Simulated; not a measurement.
# CsHSO3: relaxation and properties, part 2 of 3

Aim: for CsHSO3, find the equilibrium cell and see how the gap depends on the functional.

DFT PBE, scalar-relativistic, plane waves, PAW. The steps go on from the part before. Steps at another level of theory say so in their titles or inputs.

### 4 Changed: n_extra_bands 1, chi_scale 0.3

File input.yaml:

```yaml
crystal:
  lattice:
    - [3.1734652468, 1.8322010145, 3.2853123605]
    - [-3.1734652468, 1.8322010145, 3.2853123605]
    - [0.0, -3.664402029, 3.2853123605]
  atoms:
    - { symbol: Cs, position: [0.9746979537, 0.9746979537, 0.9746979537] }
    - { symbol: H, position: [0.5817073636, 0.5817073636, 0.5817073636] }
    - { symbol: S, position: [0.4434572039, 0.4434572039, 0.4434572039] }
    - { symbol: O, position: [0.5335978221, 0.1445428346, 0.5335978221] }
    - { symbol: O, position: [0.5335978221, 0.5335978221, 0.1445428346] }
    - { symbol: O, position: [0.1445428346, 0.5335978221, 0.5335978221] }
basis:
  ecutwfc: 420
kpoints:
  mp_grid: { grid: [6, 6, 6] }
hamiltonian:
  xc: pbe
scf:
  occupations: { method: gaussian, width: 0.02 }
  n_extra_bands: 1
  initial_density: { chi_scale: 0.3 }
output:
  forces: true
  eigenvalues: true
  stress: true
```

Run with:

```bash
dft run input.yaml --threads 2 --pin off --max-ram 5120MiB --backend cpu --events-out ev --progress --plain --runs-dir out
```

The program printed (excerpt; [...] marks lines left out):

```text
Warning: RAYON_NUM_THREADS=2 ignored (pool sized by the plan → 2); use --threads N
scf.n_extra_bands = 1 over 17 filled bands (N_el = 34.0): the run solves 18 bands
[...]
Pseudopotentials: kind: paw
Pseudopotential: Cs, paw, valence charge 9, recommended cutoff 420 eV (normal), Cs.paw
Pseudopotential: H, paw, valence charge 1, recommended cutoff 420 eV (normal), H.paw
Pseudopotential: S, paw, valence charge 6, recommended cutoff 420 eV (normal), S.paw
[...]
  atom   6  O      0.00025307     0.00014611    -0.00030902
[...]
--- Stress (GPa, compression-positive) ---
       -0.012352      -0.000000       0.000000
       -0.000000      -0.012352      -0.000000
        0.000000      -0.000000       0.048923
  P = ⅓ Tr σ = 0.0081 GPa (0.081 kbar)
--- Band table (eV; the first three rows and the last of 32) ---
  k-point 0: bands = ["-20.0110", "-17.0890", "-16.4787", "-16.4787", "-7.2888", "-4.8440", "-3.9753", "-3.9753", "-3.7377", "-3.2765", "-3.2765", "-0.2476", "-0.2476", "0.3757", "0.4972", "0.4972", "1.6600", "7.4462"]
[...]
```

It took 12 s on 2 threads of AMD EPYC (Zen 3), shared host; peak memory 0.38 GiB.

| run | ending | energy change | pressure (GPa) | gap (eV) | force (eV/Å) | cycles | time |
| --- | --- | --- | --- | --- | --- | --- | --- |
| step 3 | converged | 0 | 0.0 | 5.69 | 0.00 | - | 3 min |
| variant | converged | 0.0 meV/atom | 0.0 | 5.69 | 0.00 | 11 | 12 s |

The changed band count and start doesn't alter the result here (within 0.5 meV/atom).

### 5 Relaxation repeated from the new cell

File input.yaml:

```yaml
crystal:
  lattice:
    - [3.1734652468, 1.8322010145, 3.2853123605]
    - [-3.1734652468, 1.8322010145, 3.2853123605]
    - [0.0, -3.664402029, 3.2853123605]
  atoms:
    - { symbol: Cs, position: [0.9746979537, 0.9746979537, 0.9746979537] }
    - { symbol: H, position: [0.5817073636, 0.5817073636, 0.5817073636] }
    - { symbol: S, position: [0.4434572039, 0.4434572039, 0.4434572039] }
    - { symbol: O, position: [0.5335978221, 0.1445428346, 0.5335978221] }
    - { symbol: O, position: [0.5335978221, 0.5335978221, 0.1445428346] }
    - { symbol: O, position: [0.1445428346, 0.5335978221, 0.5335978221] }
basis:
  ecutwfc: 420
kpoints:
  mp_grid: { grid: [6, 6, 6] }
hamiltonian:
  xc: pbe
scf:
  occupations: { method: gaussian, width: 0.02 }
output:
  forces: true
  stress: true
  eigenvalues: true
  write_density: true
  write_potential: true
  elf: true
  volumetric_format: npy
relax:
  adjacent_minimum: "off"
  f_tol: 0.005
  max_steps: 80
  cell: { stress_tol: 0.05 }
```

Run with:

```bash
dft run input.yaml --threads 2 --pin off --max-ram 5120MiB --backend cpu --events-out ev --progress --plain --runs-dir out
```

The program printed:

```text
Warning: RAYON_NUM_THREADS=2 ignored (pool sized by the plan → 2); use --threads N
Engine: dft, x86_64-unknown-linux-gnu
Pseudopotentials: kind: paw
Pseudopotential: Cs, paw, valence charge 9, recommended cutoff 420 eV (normal), Cs.paw
Pseudopotential: H, paw, valence charge 1, recommended cutoff 420 eV (normal), H.paw
Pseudopotential: S, paw, valence charge 6, recommended cutoff 420 eV (normal), S.paw
Pseudopotential: O, paw, valence charge 6, recommended cutoff 420 eV (normal), O.paw
Functional definition: PBE
  parameter kappa = 0.804
  parameter beta = 0.06672455060314922
  exchange = pbe_x(kappa = kappa, mu = beta*pi^2/3)
  correlation = pbe_c(beta = beta)
Crystal: 6 atoms, lattice volume = 114.613 Å³
Basis set: ecut = 420 eV, 2291 PW (Γ), exchange–correlation on 72×72×72 points (8 copies of the dense FFT grid, shifted against one another)
Bands: 23, of which v1, the nominal top of the filled ones, is band 17 counted from 1 (16 counted from 0)
Symmetry: 6 space group operations
Space group: R3m (ITA 160), of the structure as read, at distance tolerance 4.9e-5 Å
k-points: 32 of 216 (time reversal used)
Non-local potential: Cs, projectors of the file, l = 0: 3, l = 1: 2, l = 2: 2, l = 3: 2
Non-local potential: H, projectors of the file, l = 0: 2, l = 1: 1
Non-local potential: S, projectors of the file, l = 0: 2, l = 1: 2, l = 2: 2
Non-local potential: O, projectors of the file, l = 0: 2, l = 1: 2, l = 2: 1
PAW form: soft (Blöchl's): semilocal exchange-correlation on the pseudo side does not see the compensation charge
PAW one-centre angular grid: Cs, 194 points (default); XC on 64 Gauss nodes
PAW one-centre angular grid: H, 110 points (default); XC on 64 Gauss nodes
PAW one-centre angular grid: S, 110 points (default); XC on 64 Gauss nodes
PAW one-centre angular grid: O, 110 points (default); XC on 64 Gauss nodes
Initial density: superposition of atomic densities (neutral atoms: chi_scale 0, normalization atom), corrected by the library's trained network
Initial wavefunctions: pseudopotential atomic-orbital guess
Functional: x = pbe(κ = 0.804, μ = 0.2195149727645171), c = pbe(β = 0.06672455060314922)
SCF iter   1: F=—  HF=-8292.063970 eV  |F-HF|=—  |Δ(HF+E_count)|=         —  Δρ=2.77e-3  dr2=5.87e-3  ethr=1.77e-3  ⟨swp⟩=6.6  Hψ=4341  notcnv=0
preconditioner: auto → Resta (q_TF=auto, 2.228 Å⁻¹)  ε∞=2.9  [insulator: Δε(μ)=5.696 eV  Ē_g=14.387 eV  σ=0.020 eV  W_gap=1.00  n_scr=20 (ndim 8)  ℏωp=19.6 eV  f_vac=0.134  D(μ)=0.00/eV (n_scr^D=0)  ε∞_Penn≈2.9]
SCF iter   2: F=—  HF=-8292.059274 eV  |F-HF|=—  |Δ(HF+E_count)|=   4.70e-3  Δρ=1.46e-3  dr2=1.54e-3  ethr=1.73e-5  ⟨swp⟩=2.0  Hψ=1600  notcnv=0  defer=54
SCF iter   3: F=—  HF=-8292.062323 eV  |F-HF|=—  |Δ(HF+E_count)|=   3.05e-3  Δρ=6.86e-4  dr2=4.69e-4  ethr=4.54e-6  ⟨swp⟩=2.0  Hψ=1355  notcnv=0  defer=54
SCF iter   4: F=—  HF=-8292.062270 eV  |F-HF|=—  |Δ(HF+E_count)|=   5.21e-5  Δρ=1.35e-4  dr2=1.87e-5  ethr=1.38e-6  ⟨swp⟩=2.0  Hψ=1117  notcnv=0  defer=54
SCF iter   5: F=—  HF=-8292.062265 eV  |F-HF|=—  |Δ(HF+E_count)|=   5.43e-6  Δρ=4.68e-5  dr2=2.62e-6  ethr=5.49e-8  ⟨swp⟩=2.0  Hψ=1106  notcnv=0  defer=54
SCF iter   6: F=—  HF=-8292.062265 eV  |F-HF|=—  |Δ(HF+E_count)|=   4.51e-7  Δρ=1.63e-5  dr2=2.31e-7  ethr=7.71e-9  ⟨swp⟩=2.0  Hψ=1079  notcnv=0  defer=54
SCF iter   7: F=-8292.062266 eV  HF=-8292.062266 eV  |F-HF|=1.14e-8  |Δ(HF+E_count)|=   1.56e-7  Δρ=2.17e-6  dr2=6.49e-9  ethr=2.94e-10  ⟨swp⟩=13.9  Hψ=5821  notcnv=0
SCF 1 converged in 7 iterations: F = -8292.062266 eV  dr2 = 6.49e-9
relax step   1: F+E_penalty+E_count = -8292.06226561 eV  Δ(F+E_penalty+E_count) = +0.000e0 eV  max|allowed force component| = 6.294e-4 eV/Å  Δτ_max = 0.0000 Å  P = +0.008 GPa  Ω = 114.613 Å³  (7 SCF iters, dr2 threshold 1.00e-7 eV, accepted)
Initial density: handed on by an earlier stage of this run
Initial wavefunctions: pseudopotential atomic-orbital guess (no wavefunctions were taken with the density)
iter 1 solved again at ethr=3.50e-7 eV; its pass at ethr=3.10e-3 eV (dr2=1.19e-4 eV) is discarded
SCF iter   1: F=—  HF=-8292.062289 eV  |F-HF|=—  |Δ(HF+E_count)|=         —  Δρ=3.45e-6  dr2=1.32e-8  ethr=3.50e-7  ⟨swp⟩=3.5  Hψ=6445  notcnv=0
eigensolver tolerance schedule: the retry pair's looser diagonalisation over-reported the residual by 9035.34 of it (diagonalisation noise at an unbounded share of the residual, at the tolerance the schedule requests for it); recorded, not acted on — ethr = c·dr2/N_el stays at c = 1.0e-1
preconditioner: auto → Resta (q_TF=auto, 2.228 Å⁻¹)  ε∞=2.9  [insulator: Δε(μ)=5.687 eV  Ē_g=14.380 eV  σ=0.020 eV  W_gap=1.00  n_scr=20 (ndim 8)  ℏωp=19.6 eV  f_vac=0.131  D(μ)=0.00/eV (n_scr^D=0)  ε∞_Penn≈2.9]
SCF iter   2: F=—  HF=-8292.062266 eV  |F-HF|=—  |Δ(HF+E_count)|=   2.29e-5  Δρ=2.23e-6  dr2=5.01e-9  ethr=3.87e-11  ⟨swp⟩=3.7  Hψ=1843  notcnv=0
SCF iter   3: F=—  HF=-8292.062266 eV  |F-HF|=—  |Δ(HF+E_count)|=   2.72e-9  Δρ=1.15e-6  dr2=1.48e-9  ethr=1.47e-11  ⟨swp⟩=2.2  Hψ=1119  notcnv=0
SCF iter   4: F=—  HF=-8292.062266 eV  |F-HF|=—  |Δ(HF+E_count)|=   3.41e-9  Δρ=5.27e-7  dr2=2.71e-10  ethr=4.36e-12  ⟨swp⟩=2.0  Hψ=1199  notcnv=0
SCF iter   5: F=—  HF=-8292.062266 eV  |F-HF|=—  |Δ(HF+E_count)|=  8.37e-11  Δρ=3.89e-7  dr2=1.07e-10  ethr=1.00e-12  ⟨swp⟩=2.6  Hψ=1181  notcnv=0
SCF iter   6: F=-8292.062266 eV  HF=-8292.062266 eV  |F-HF|=1.64e-11  |Δ(HF+E_count)|=  6.00e-11  Δρ=1.45e-7  dr2=1.05e-11  ethr=1.00e-12  ⟨swp⟩=6.3  Hψ=3519  notcnv=0
SCF 2 converged in 6 iterations: F = -8292.062266 eV  dr2 = 1.05e-11
relax step   2: F+E_penalty+E_count = -8292.06226561 eV  Δ(F+E_penalty+E_count) = -1.897e-9 eV  max|allowed force component| = 6.356e-4 eV/Å  Δτ_max = 0.0000 Å  P = +0.008 GPa  Ω = 114.613 Å³  stress off target by 4.89e-2 GPa  SCF on the basis re-selected at this cell (its energy is not comparable with the rows above)  (6 SCF iters)
basis re-selected at this cell: Δ(F+E_penalty+E_count) = -1.897e-9 eV, ΔP = -0.000 GPa vs the last step (what re-selecting the basis moved, of the pressure what is left beyond the Pulay correction that the steps carried, after the strain that the cell walked since its last selection, with what the two solves' SCF thresholds leave and, on support functions, any second-order correction that the steps lacked; it is no measure of the basis error at this ecutwfc). This SCF's stress stands 4.89e-2 GPa from its target on what of the cell is left free (relax.cell.stress_tol is 5.00e-2 GPa) and its largest allowed force component is 6.36e-4 eV/Å (relax.f_tol is 5.00e-3 eV/Å): within both
SCF converged after 6 iterations
Free energy (F): -8292.062266 eV
Harris-Foulkes:  -8292.062266 eV  (|F-HF|=1.64e-11)
Internal energy: -8292.062266 eV  (E = F + TS)
E sigma→0 (E₀):  -8292.062266 eV
Fermi energy:    4.602554 eV
--- Per-component energies (eV) ---
  E_band       = -195.364203
  E_kinetic    = 801.662984
  E_local      = -2138.644045  (includes V_loc(G=0)·N_el)
  E_nonlocal   = 201.839098
  E_hartree    = 792.741695
  E_xc         = -503.769296
  E_vxc        = -510.663354  (∫ρ·V_xc dr)
  E_paw        = -6142.802564  (= ΣΔE_a)
  E_vpaw       = -135.048326  (= ΣTr[D̂ρ^β])
  E_aug_tail   = 0.006020  (compensation charges beyond the density's cutoff)
  E_ewald      = -1303.096158
  E_smearing   = -0.000000  (= −TS)
  E_closure    = -0.000000  (closes the sum)
  Σ components = -8292.062266   (vs F -8292.062266, Δ=0.00e0)
--- Forces (eV/Å), atoms counted from 1 ---
  atom   1  Cs    -0.00000000     0.00000000     0.00000578
  atom   2  H     -0.00000000     0.00000000     0.00063575
  atom   3  S     -0.00000000     0.00000000     0.00040327
  atom   4  O     -0.00025579     0.00014768    -0.00034792
  atom   5  O      0.00000000    -0.00029536    -0.00034792
  atom   6  O      0.00025579     0.00014768    -0.00034792
  max |Σ_I F_I| component: 1.06e-6 eV/Å
--- Stress (GPa, compression-positive) ---
       -0.012344      -0.000000       0.000000
       -0.000000      -0.012344      -0.000000
        0.000000      -0.000000       0.048906
  P = ⅓ Tr σ = 0.0081 GPa (0.081 kbar)
--- Band table (eV; the first three rows and the last of 32) ---
  k-point 0: bands = ["-20.0110", "-17.0891", "-16.4787", "-16.4787", "-7.2888", "-4.8440", "-3.9753", "-3.9753", "-3.7377", "-3.2765", "-3.2765", "-0.2476", "-0.2476", "0.3757", "0.4972", "0.4972", "1.6600", "7.4462", "8.9816", "8.9816", "10.2814", "10.8280", "10.8280"]
  k-point 1: bands = ["-20.0055", "-17.1016", "-16.4783", "-16.4723", "-7.3330", "-4.8514", "-3.9730", "-3.9190", "-3.7976", "-3.2713", "-3.2033", "-0.2840", "-0.2420", "0.3427", "0.4718", "0.5733", "1.6366", "7.6655", "9.0863", "9.0917", "10.1098", "10.7071", "10.7242"]
  k-point 2: bands = ["-19.9943", "-17.1262", "-16.4774", "-16.4601", "-7.4166", "-4.8681", "-3.9690", "-3.9623", "-3.7256", "-3.2601", "-3.0935", "-0.3870", "-0.2278", "0.3953", "0.4171", "0.6433", "1.5898", "8.0497", "9.1587", "9.3221", "10.1092", "10.5689", "10.5988"]
  k-point 31: bands = ["-19.9664", "-17.0770", "-16.5022", "-16.5022", "-7.8097", "-4.7937", "-4.2772", "-4.2772", "-3.5236", "-2.9010", "-2.9010", "-0.2971", "-0.2971", "0.6526", "0.6526", "1.0053", "1.7589", "7.5538", "8.6445", "8.6445", "9.7107", "10.3985", "11.4697"]
--- Relaxed structure (1 steps of the walk, 1 accepted, 1 SCFs on fresh bases) ---
  F+E_penalty+E_count = -8292.06226561 eV   max|allowed force component| = 6.356e-4 eV/Å   (the final SCF, on the basis selected at the relaxed cell)
  cell:  # Å, volume = 114.6132 Å³
    - [3.1734652467966207, 1.8322010145019512, 3.2853123605]
    - [-3.1734652467966207, 1.8322010145019512, 3.2853123605]
    - [0.0, -3.6644020290039023, 3.2853123605]
  atoms:
    - { symbol: Cs, position: [0.9746979537000002, 0.9746979537000002, 0.9746979537000002] }
    - { symbol: H, position: [0.5817073636000001, 0.5817073636000001, 0.5817073636000001] }
    - { symbol: S, position: [0.4434572039000001, 0.4434572039000001, 0.4434572039000001] }
    - { symbol: O, position: [0.5335978221000001, 0.14454283460000011, 0.5335978221000001] }
    - { symbol: O, position: [0.5335978221000001, 0.5335978221000001, 0.14454283460000006] }
    - { symbol: O, position: [0.14454283460000011, 0.5335978221000001, 0.5335978221000001] }
```

It took 17 s on 2 threads of AMD EPYC (Zen 3), shared host; peak memory 0.43 GiB.

Relaxation path:

```csv
step,energy from step 1 (eV/cell),largest force component (eV/Å),pressure (GPa),volume (Å³)
1,0.0000,0.0006,0.01,114.61
2,0.0000,0.0006,0.01,114.61
```

Step 1 is the start. Step 2 repeats the geometry before it on a plane-wave basis chosen anew for that cell, so its energy need not be comparable with the rows above.

Lengths and angles in the start's conventional setting:

|  | before | after | change |
| --- | --- | --- | --- |
| a (Å) | 6.347 | 6.347 | 0.0 % |
| b (Å) | 6.347 | 6.347 | 0.0 % |
| c (Å) | 9.856 | 9.856 | 0.0 % |
| volume (Å³/atom) | 19.10 | 19.10 | 0.0 % |
| shortest distance (Å) | 1.363 | 1.363 | 0.0 % |
| space group (0.01 Å) | R3m | R3m | same |

The run keeps the 6 symmetry operations of the start, so it could not have lowered the symmetry.

The maps below are laid out on this run's own conventional cell (a, b, c = 6.347, 6.347, 9.856 Å).

Density in a lattice plane of the grid's cell (edges 6.35 and 9.86 Å, at 0.000 of the third edge), which holds Cs and H and S.

Ten even steps from ' ' (0.01 e/Å³) to '@' (3.39 e/Å³):
```
  ::--..                  ..--::
----..                      ..--
..                              
                                
                                
                                
                                
--..                          ..
++::                          ::
==--..                      ..--
  ::--::..              ..::--::
::------::              ::------
........                  ......
                                
                                
                                
                ..              
            ..==%%==..          
--::..      ..++@@++..      ..::
  ::--..      ......      ..--::
```
Columns run along the first of these edges and rows up along the second, over one cell in 16 and 20 even steps from the bottom left corner. Atoms in the plane (fractional): Cs at (0.00, 0.97), H at (0.00, 0.58), S at (0.00, 0.44).

ELF in the same plane.

Ten even steps from '0' (0.00) to '9' (1.00):
```
0488200333002884
8886000000000688
8740000000000047
1000243000342000
0001553000355100
0001341000143100
9600000000000006
9960000000000069
9950000000000059
9742320000023247
0266761000167662
2567861000168765
4446740000047644
1123300000003321
0000000000000000
0000000010000000
3310015777510013
8861037888730168
8886017888710688
0388105787501883
```
Columns run along the first of these edges and rows up along the second, over one cell in 16 and 20 even steps from the bottom left corner. Atoms in the plane (fractional): Cs at (0.00, 0.97), H at (0.00, 0.58), S at (0.00, 0.44).

Both are smooth fields of the valence electrons: close to the nuclei they are not physical.

The highest ELF values outside the cores: 1.00 at H; 0.87 beside O, off the lines to its neighbours, 0.6 Å from O; 0.82 on the S–O line, 0.7 Å from S.

### 6 Changing settings: xc lda, n_extra_bands 32, lower_state_search off, ecutwfc left out

Edit input.yaml of step 5 so:

```diff
@@ -12,4 +12,2 @@
     - { symbol: O, position: [0.1445428346, 0.5335978221, 0.5335978221] }
-basis:
-  ecutwfc: 420
 kpoints:
@@ -17,17 +15,10 @@
 hamiltonian:
-  xc: pbe
+  xc: lda
 scf:
   occupations: { method: gaussian, width: 0.02 }
+  n_extra_bands: 32
+  lower_state_search: "off"
 output:
   forces: true
+  eigenvalues: true
   stress: true
-  eigenvalues: true
-  write_density: true
-  write_potential: true
-  elf: true
-  volumetric_format: npy
-relax:
-  adjacent_minimum: "off"
-  f_tol: 0.005
-  max_steps: 80
-  cell: { stress_tol: 0.05 }
```

Run with:

```bash
dft run input.yaml --threads 2 --pin off --max-ram 5120MiB --backend cpu --events-out ev --progress --plain --runs-dir out
```

The program printed (excerpt; [...] marks lines left out):

```text
Warning: RAYON_NUM_THREADS=2 ignored (pool sized by the plan → 2); use --threads N
scf.n_extra_bands = 32 over 17 filled bands (N_el = 34.0): the run solves 49 bands
[...]
Pseudopotentials: kind: paw
Pseudopotential: Cs, paw, valence charge 9, recommended cutoff 420 eV (normal), Cs.paw
Pseudopotential: H, paw, valence charge 1, recommended cutoff 420 eV (normal), H.paw
Pseudopotential: S, paw, valence charge 6, recommended cutoff 420 eV (normal), S.paw
[...]
  atom   3  S     -0.00000000     0.00000000    -0.56453406
  atom   4  O     -0.55832028     0.32234636     0.14824569
  atom   5  O      0.00000000    -0.64469273     0.14824569
  atom   6  O      0.55832028     0.32234636     0.14824569
[...]
--- Stress (GPa, compression-positive) ---
       -4.829565      -0.000000      -0.000000
       -0.000000      -4.829565      -0.000000
       -0.000000      -0.000000      -2.142098
  P = ⅓ Tr σ = -3.9337 GPa (-39.337 kbar)
--- Band table (eV; the first three rows and the last of 32) ---
[...]
```

Run time: 12 s. Hardware: 2 threads of AMD EPYC (Zen 3), shared host; peak memory 0.46 GiB.

| run | ending | energy change | pressure (GPa) | gap (eV) | force (eV/Å) | cycles | time |
| --- | --- | --- | --- | --- | --- | --- | --- |
| step 5 | converged | - | 0.0 | 5.69 | 0.00 | - | 17 s |
| variant | converged | not comparable | -3.9 | 5.39 | 0.66 | 7 | 12 s |

A change of functional puts the total energy on another scale; the pressure goes from 0.0 to -3.9 GPa, the gap on the mesh goes from 5.69 to 5.39 eV and the largest force goes from 0.00 to 0.66 eV/Å. The search for lower states changed too.

[end of part 2 of 3]
